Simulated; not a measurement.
# ZrO2: the cost of one run

Program: an electronic-structure code. Linear response, PAW datasets, plane waves. Calculated at 0 K for a non-magnetic cell.

## Step 1: The system as given

The cell was relaxed beforehand with r2SCAN.

The symmetry is Pca2_1 (No. 29, orthorhombic); conventional cell a = 5.287 Å, b = 5.073 Å, c = 5.098 Å, 11.39 Å³ an atom. Zr has 7 O at 2.04–2.27 Å; O has 4 Zr at 2.13–2.27 Å; O has 3 Zr at 2.04–2.16 Å.

Coordinates:

```
CELL_PARAMETERS angstrom
5.28664 0.00000 0.00000
0.00000 5.07269 0.00000
0.00000 0.00000 5.09804
ATOMIC_POSITIONS crystal
Zr 0.03056 0.73353 0.74879
Zr 0.53056 0.26647 0.74879
Zr 0.96944 0.26647 0.24879
Zr 0.46944 0.73353 0.24879
O 0.22943 0.46363 0.50002
O 0.36589 0.93222 0.60719
O 0.86589 0.06778 0.60719
O 0.72943 0.53637 0.50002
O 0.13411 0.93222 0.10719
O 0.77057 0.53637 0.00002
O 0.63411 0.06778 0.10719
O 0.27057 0.46363 0.00002
```

## Step 2: Dielectric tensor and Born charges, r2SCAN

File input.yaml:

```yaml
crystal:
  lattice:
    - [5.2866396954, 0.0, 0.0]
    - [0.0, 5.0726930689, 0.0]
    - [0.0, 0.0, 5.0980391022]
  atoms:
    - { symbol: Zr, position: [0.030564308, 0.733528463, 0.7487940004] }
    - { symbol: Zr, position: [0.530564308, 0.266471537, 0.7487940004] }
    - { symbol: Zr, position: [0.969435692, 0.266471537, 0.2487940004] }
    - { symbol: Zr, position: [0.469435692, 0.733528463, 0.2487940004] }
    - { symbol: O, position: [0.2294302861, 0.4636302841, 0.5000218919] }
    - { symbol: O, position: [0.3658887477, 0.9322155782, 0.6071850976] }
    - { symbol: O, position: [0.8658887477, 0.0677844218, 0.6071850976] }
    - { symbol: O, position: [0.7294302861, 0.5363697159, 0.5000218919] }
    - { symbol: O, position: [0.1341112523, 0.9322155782, 0.1071850976] }
    - { symbol: O, position: [0.7705697139, 0.5363697159, 2.18919e-05] }
    - { symbol: O, position: [0.6341112523, 0.0677844218, 0.1071850976] }
    - { symbol: O, position: [0.2705697139, 0.4636302841, 2.18919e-05] }
kpoints:
  mp_grid: { grid: [4, 4, 4] }
hamiltonian:
  xc: r2scan
scf:
  occupations: { method: fixed }
dielectric: {}
```

**Question.** How long does this run take on 1 × NVIDIA H100 80GB HBM3 with 2 threads of AMD EPYC 7R13 (Zen 3), shared host, and how much memory does it need?

About 80 s, with a peak of 3.3 GiB on the host.
